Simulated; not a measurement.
# Ta2N: varying the input, part 2 of 2

Aim: change settings of a sound input for Ta2N at random, sound and unsound, see how each run ends, and step back from each failure until it runs.

DFT PBE, scalar-relativistic, plane waves, PAW for the reference; the trials change it, as their inputs show. The steps go on from the part before.

These settings were drawn at random to show what each does; none of the numbers is a converged property of the crystal.

The input of step 2, to which the differences refer:

```yaml
crystal:
  lattice:
    - [3.112861506, 0.0, 0.0]
    - [-1.556430753, 2.6958171426, 0.0]
    - [0.0, 0.0, 4.869841]
  atoms:
    - { symbol: Ta, position: [0.66666667, 0.33333333, 0.745289] }
    - { symbol: Ta, position: [0.33333333, 0.66666667, 0.254711] }
    - { symbol: "N", position: [0.0, 0.0, 0.0] }
basis:
  ecutwfc: 420
kpoints:
  mp_grid: { grid: [6, 6, 4] }
hamiltonian:
  xc: pbe
scf:
  occupations: { method: gaussian, width: 0.1 }
output:
  forces: true
  stress: true
  eigenvalues: true
```

**8. Trial 4**

Input file input.yaml:

```yaml
crystal:
  lattice:
    - [3.112861506, 0.0, 0.0]
    - [-1.556430753, 2.6958171426, 0.0]
    - [0.0, 0.0, 4.869841]
  atoms:
    - { symbol: Ta, position: [0.6666666667, 0.3333333333, 0.745289] }
    - { symbol: Ta, position: [0.3333333333, 0.6666666667, 0.254711] }
    - { symbol: "N", position: [0.0, 0.0, 0.0] }
basis:
  ecutwfc: 420
kpoints:
  mp_grid: { kspacing: 1.4 }
  band_path: { path: [[0, 0, 0], [0.5, 0, 0], [0.5, 0.5, 0.5]], npoints: 4 }
hamiltonian:
  xc: pbe
scf:
  occupations: { method: gaussian, width: 0.1 }
  n_extra_bands: 20
  convergence: { dr2_threshold: "1e-3 eV" }
output:
  forces: true
  stress: true
  eigenvalues: true
```

Command:

```
> dft run input.yaml --threads 1 --pin off --max-ram 1331MiB --backend cpu --events-out ev --progress --plain --runs-dir out
```

Standard output, shortened:

```text
Warning: scf.convergence.dr2_threshold = 1e-3 eV is looser than this run's default, which is 1e-7 eV or tighter. The error in the forces grows as the threshold's square root, so leave the key out unless less accurate forces are enough
Warning: output.stress: scf.convergence.dr2_threshold = 1e-3 eV is looser than the 3e-10 eV advised for a printed stress (1e-10 eV for each atom of the cell: 3). What an SCF threshold leaves in a stress goes as its square root, and in the free energy as the threshold itself, and one [...]
Warning: RAYON_NUM_THREADS=1 ignored (pool sized by the plan → 1); use --threads N
scf.n_extra_bands = 20 over 16 filled bands (N_el = 31.0): the run solves 36 bands
[...]
Pseudopotentials: kind: paw
Pseudopotential: Ta, paw, valence charge 13, recommended cutoff 420 eV (normal), Ta.paw
Pseudopotential: N, paw, valence charge 5, recommended cutoff 420 eV (normal), N.paw
Functional definition: PBE
[...]
Crystal: 3 atoms, lattice volume = 40.866 Å³
Basis set: ecut = 420 eV, 797 PW (Γ), exchange–correlation on 48×48×72 points (8 copies of the dense FFT grid, shifted against one another)
Bands: 36, of which v1, the nominal top of the filled ones, is band 16 counted from 1 (15 counted from 0)
Symmetry: 12 space group operations
Space group: P-3m1 (ITA 164), of the structure as read, at distance tolerance 3.4e-5 Å
k-points: 2 of 4
[...]
SCF iter   1: F=—  HF=-20250.252985 eV  |F-HF|=—  |Δ(HF+E_count)|=         —  Δρ=2.00e-2  dr2=1.15e-1  ethr=1.77e-3  ⟨swp⟩=5.5  Hψ=332  notcnv=0  defer=6
[...]
SCF iter   6: F=-20250.228818 eV  HF=-20250.228822 eV  |F-HF|=4.43e-6  |Δ(HF+E_count)|=   3.45e-6  Δρ=1.09e-4  dr2=5.43e-6  ethr=1.11e-7  ⟨swp⟩=9.0  Hψ=404  notcnv=0
[...]
NSCF: frozen V_eff on 9 k-points
SCF converged after 6 iterations
Free energy (F): -20250.228818 eV
[...]
E sigma→0 (E₀):  -20250.209547 eV
Entropy (-TS):   -0.038541 eV (-12.847 meV/atom)
Fermi energy:    19.907834 eV
[...]
--- Forces (eV/Å), atoms counted from 1 ---
  atom   1  Ta    -0.00000000    -0.00000000     1.29074041
  atom   2  Ta     0.00000000     0.00000000    -1.29074041
  atom   3  N      0.00000000    -0.00000000     0.00000000
[...]
--- Stress (GPa, compression-positive) ---
        3.120472       0.000000       0.000000
       -0.000000       3.120472       0.000000
        0.000000       0.000000       4.712273
  P = ⅓ Tr σ = 3.6511 GPa (36.511 kbar)
--- Band table (eV) ---
[...]
```

Run time: 1.9 s. Hardware: 1 thread of an x86-64 CPU, shared host; peak memory 0.29 GiB.

The run converges in 6 SCF iterations on 2 irreducible k-points: energy 231 meV per atom above the reference, pressure 3.65 GPa, largest force 1.291 eV/Å, no gap on the mesh. It warns that the SCF threshold is loose for the forces; that the typed SCF threshold is loose for the stress.

**9. Trial 5**

Input file input.yaml:

```yaml
crystal:
  lattice:
    - [3.112861506, 0.0, 0.0]
    - [-1.556430753, 2.6958171426, 0.0]
    - [0.0, 0.0, 4.869841]
  atoms:
    - { symbol: Ta, position: [0.6666666667, 0.3333333333, 0.745289] }
    - { symbol: Ta, position: [0.3333333333, 0.6666666667, 0.254711] }
    - { symbol: "N", position: [0.0, 0.0, 0.0] }
basis:
  ecutwfc: 420
kpoints:
  mp_grid: { grid: [6, 6, 2] }
hamiltonian:
  xc: pbe
scf:
  occupations: { method: gaussian, width: 0.1 }
output:
  forces: true
  stress: true
  eigenvalues: true
```

Command:

```
> dft run input.yaml --threads 1 --pin off --max-ram 1331MiB --backend cpu --events-out ev --progress --plain --runs-dir out
```

Standard output, shortened:

```text
Warning: RAYON_NUM_THREADS=1 ignored (pool sized by the plan → 1); use --threads N
[...]
Pseudopotentials: kind: paw
Pseudopotential: Ta, paw, valence charge 13, recommended cutoff 420 eV (normal), Ta.paw
Pseudopotential: N, paw, valence charge 5, recommended cutoff 420 eV (normal), N.paw
Functional definition: PBE
[...]
Crystal: 3 atoms, lattice volume = 40.866 Å³
Basis set: ecut = 420 eV, 797 PW (Γ), exchange–correlation on 48×48×72 points (8 copies of the dense FFT grid, shifted against one another)
Bands: 20, of which v1, the nominal top of the filled ones, is band 16 counted from 1 (15 counted from 0)
Symmetry: 12 space group operations
Space group: P-3m1 (ITA 164), of the structure as read, at distance tolerance 3.4e-5 Å
k-points: 14 of 72
[...]
SCF iter   1: F=—  HF=-20250.961036 eV  |F-HF|=—  |Δ(HF+E_count)|=         —  Δρ=5.21e-3  dr2=8.94e-3  ethr=1.77e-3  ⟨swp⟩=5.1  Hψ=1252  notcnv=0
[...]
SCF iter   6: F=-20250.959477 eV  HF=-20250.959477 eV  |F-HF|=2.52e-9  |Δ(HF+E_count)|=   2.14e-7  Δρ=7.32e-6  dr2=8.27e-9  ethr=3.23e-10  ⟨swp⟩=6.1  Hψ=1173  notcnv=0
[...]
SCF converged after 6 iterations
Free energy (F): -20250.959477 eV
[...]
E sigma→0 (E₀):  -20250.957724 eV
Entropy (-TS):   -0.003506 eV (-1.169 meV/atom)
Fermi energy:    19.660912 eV
[...]
--- Forces (eV/Å), atoms counted from 1 ---
  atom   1  Ta    -0.00000000    -0.00000000    -0.20318971
  atom   2  Ta     0.00000000     0.00000000     0.20318971
  atom   3  N      0.00000000     0.00000000     0.00000000
[...]
--- Stress (GPa, compression-positive) ---
       -1.313302      -0.000000       0.000000
        0.000000      -1.313302      -0.000000
        0.000000      -0.000000      -1.600587
  P = ⅓ Tr σ = -1.4091 GPa (-14.091 kbar)
--- Band table (eV; the first three rows and the last of 14) ---
  k-point 0: bands = ["-49.0213", "-48.9445", "-16.0738", "-15.3304", "-15.3304", "-15.2054", "-15.2054", "-15.1163", "2.1702", "11.2106", "13.5479", "13.5479", "14.6263", "18.9336", "19.3733", "19.3733", "19.8529", "19.8647", "19.8647", "20.7505"]
[...]
```

Run time: 2 s. Hardware: 1 thread of an x86-64 CPU, shared host; peak memory 0.3 GiB.

The run converges in 6 SCF iterations on 14 irreducible k-points: energy 18.0 meV per atom below the reference, pressure -1.41 GPa, largest force 0.203 eV/Å, no gap on the mesh.

**10. Trial 6**

Input file input.yaml:

```yaml
crystal:
  lattice:
    - [3.112861506, 0.0, 0.0]
    - [-1.556430753, 2.6958171426, 0.0]
    - [0.0, 0.0, 4.869841]
  atoms:
    - { symbol: Ta, position: [0.6666666667, 0.3333333333, 0.745289] }
    - { symbol: Ta, position: [0.3333333333, 0.6666666667, 0.254711] }
    - { symbol: "N", position: [0.0, 0.0, 0.0] }
total_charge: 1
basis:
  ecutwfc: "16 Ry"
  ecutrho_ratio: 3
kpoints:
  mp_grid: { grid: [3, 3, 1] }
  band_path: { path: [VBM, CBM], npoints: 5 }
hamiltonian:
  xc: pbe
  dispersion: rvv10
scf:
  occupations: { method: gaussian, width: 0.019 }
  max_iter: 55
output:
  forces: true
  stress: true
  eigenvalues: true
magnetization:
  spin_polarized: true
```

Command:

```
> dft run input.yaml --threads 1 --pin off --max-ram 1331MiB --backend cpu --events-out ev --progress --plain --runs-dir out
```

Standard output:

```text
Error: inconsistent input (hamiltonian.dispersion, hamiltonian.xc): `dispersion: rvv10` has no transferable b for PBE exchange — Sabatini et al. (2013) fitted b=6.3 to rPW86, and the PBE refits of Peng & Perdew (2017) are task-dependent (b=6.6 S22 / b=10.0 layered). Use `xc: {exchange: rpw86, correlation: pbe}` for the original rVV10 or `xc: r2scan` for the r²SCAN+rVV10 pairing
```

It took 0.03 s on 1 thread, shared host; peak memory 0.05 GiB.

The program refuses the input.

**11. Trial 6, with the dispersion correction set back**

input.yaml, as its differences from that of step 10:

```diff
@@ -18,3 +18,2 @@
   xc: pbe
-  dispersion: rvv10
 scf:
```

Command:

```
> dft run input.yaml --threads 1 --pin off --max-ram 1331MiB --backend cpu --events-out ev --progress --plain --runs-dir out
```

Standard output, shortened:

```text
Warning: basis.ecutwfc = 217.691089967904 eV is below the records' recommended 420 eV, and the density's cutoff is lower with it unless basis.ecutrho_ratio is high enough to keep the records' density cutoff: compare with a run at a higher cutoff
Warning: basis.ecutrho_ratio = 3 (ecutrho = 653.073269903712 eV) is below the records' recommended 1680 eV
settings of this run that can trade accuracy for cost: basis.ecutrho_ratio < 4. Do not mix this run's numbers with those of runs without the same settings; the input reference describes each key
Warning: RAYON_NUM_THREADS=1 ignored (pool sized by the plan → 1); use --threads N
band count auto-derived: 22 (N_el = 30.0; filled up to band 15; 19 by the electrons, moments and atoms)
[...]
Pseudopotentials: kind: paw
Pseudopotential: Ta, paw, valence charge 13, recommended cutoff 420 eV (normal), Ta.paw
Pseudopotential: N, paw, valence charge 5, recommended cutoff 420 eV (normal), N.paw
Functional definition: PBE
[...]
Crystal: 3 atoms, lattice volume = 40.866 Å³
[...]
WARN: the band path's VBM lies 1.136 eV over its CBM: any gap on the run's own k-points comes from their sampling
[...]
NSCF: frozen V_eff on 6 k-points
SCF converged after 12 iterations
Magnetization: 0.2222 μB (15.1111 up, 14.8889 down)
Absolute magnetization: 0.2512 μB (∫|ρ↑−ρ↓|, with the PAW one-centre terms)
Spin contamination: 0.0002 ħ² per cell (⟨S²⟩ above its minimum at these occupations)
Per-site moments (μB) at R_I (Å): [(0.05581818238564504, 0.9007781886800433), (0.05581818238564503, 0.9007781886800433), (-0.004671283523280007, 0.9007781886800433)]
Free energy (F): -20267.719984 eV
[...]
E sigma→0 (E₀):  -20267.719984 eV
Fermi energy:    19.410583 eV
[...]
--- Forces (eV/Å), atoms counted from 1 ---
  atom   1  Ta     0.00000000    -0.00000000     1.26059268
  atom   2  Ta     0.00000000     0.00000000    -1.26059268
  atom   3  N      0.00000000     0.00000000     0.00000000
[...]
--- Stress (GPa, compression-positive) ---
       23.821309      -0.000000       0.000000
        0.000000      23.821309      -0.000000
        0.000000      -0.000000      10.735168
  P = ⅓ Tr σ = 19.4593 GPa (194.593 kbar)
--- Band table (eV; the first three rows and the last of 6) ---
[... band rows left out ...]
[...]
settings of this run that can trade accuracy for cost: basis.ecutrho_ratio < 4. Do not mix this run's numbers with those of runs without the same settings; the input reference describes each key
```

Wall time 19 s (1 thread of an x86-64 CPU, shared host); peak memory 0.28 GiB.

The run converges in 12 SCF iterations on 3 irreducible k-points: pressure 19.46 GPa (with the neutralising background of the charged cell), largest force 1.261 eV/Å, no gap on the mesh, cell moment 0.22 μB. It warns that the cutoff lies under the recommended one; that no starting moments were given.

**12. Results**

What follows sums up all 2 parts.

```
trial                                                                                                                                      keys drawn  first outcome                   set back  last run, energy against the reference (per atom)  its CPU time
    1                                               the k-points, the occupations, the density cutoff, the search for lower states, the spin settings      converged                       none                                           31.1 meV         8.8 s
    2                                                                                                       the Hubbard term, the wavefunction cutoff        refused           the Hubbard term                                          -2.26 meV         3.9 s
    3                                                                                                                      the SCF limits, the solver        refused                 the solver                                           0.00 meV         2.3 s
    4                                                                       the band count, the SCF limits, the k-points, the spin settings, the task      converged                       none                                            231 meV         1.9 s
    5                                                                                                                                    the k-points      converged                       none                                          -18.0 meV           2 s
    6  the charge, the dispersion correction, the wavefunction cutoff, the k-points, the occupations, the density cutoff, the spin settings, the task        refused  the dispersion correction                                                n/a          19 s
```

Of the 6 drawn inputs in this table 3 converged at once. Energies (at zero smearing) are compared only where functional, U, dispersion, potentials, charge, fields and number of atoms are the reference's. Settings here are deliberately varied, not converged.
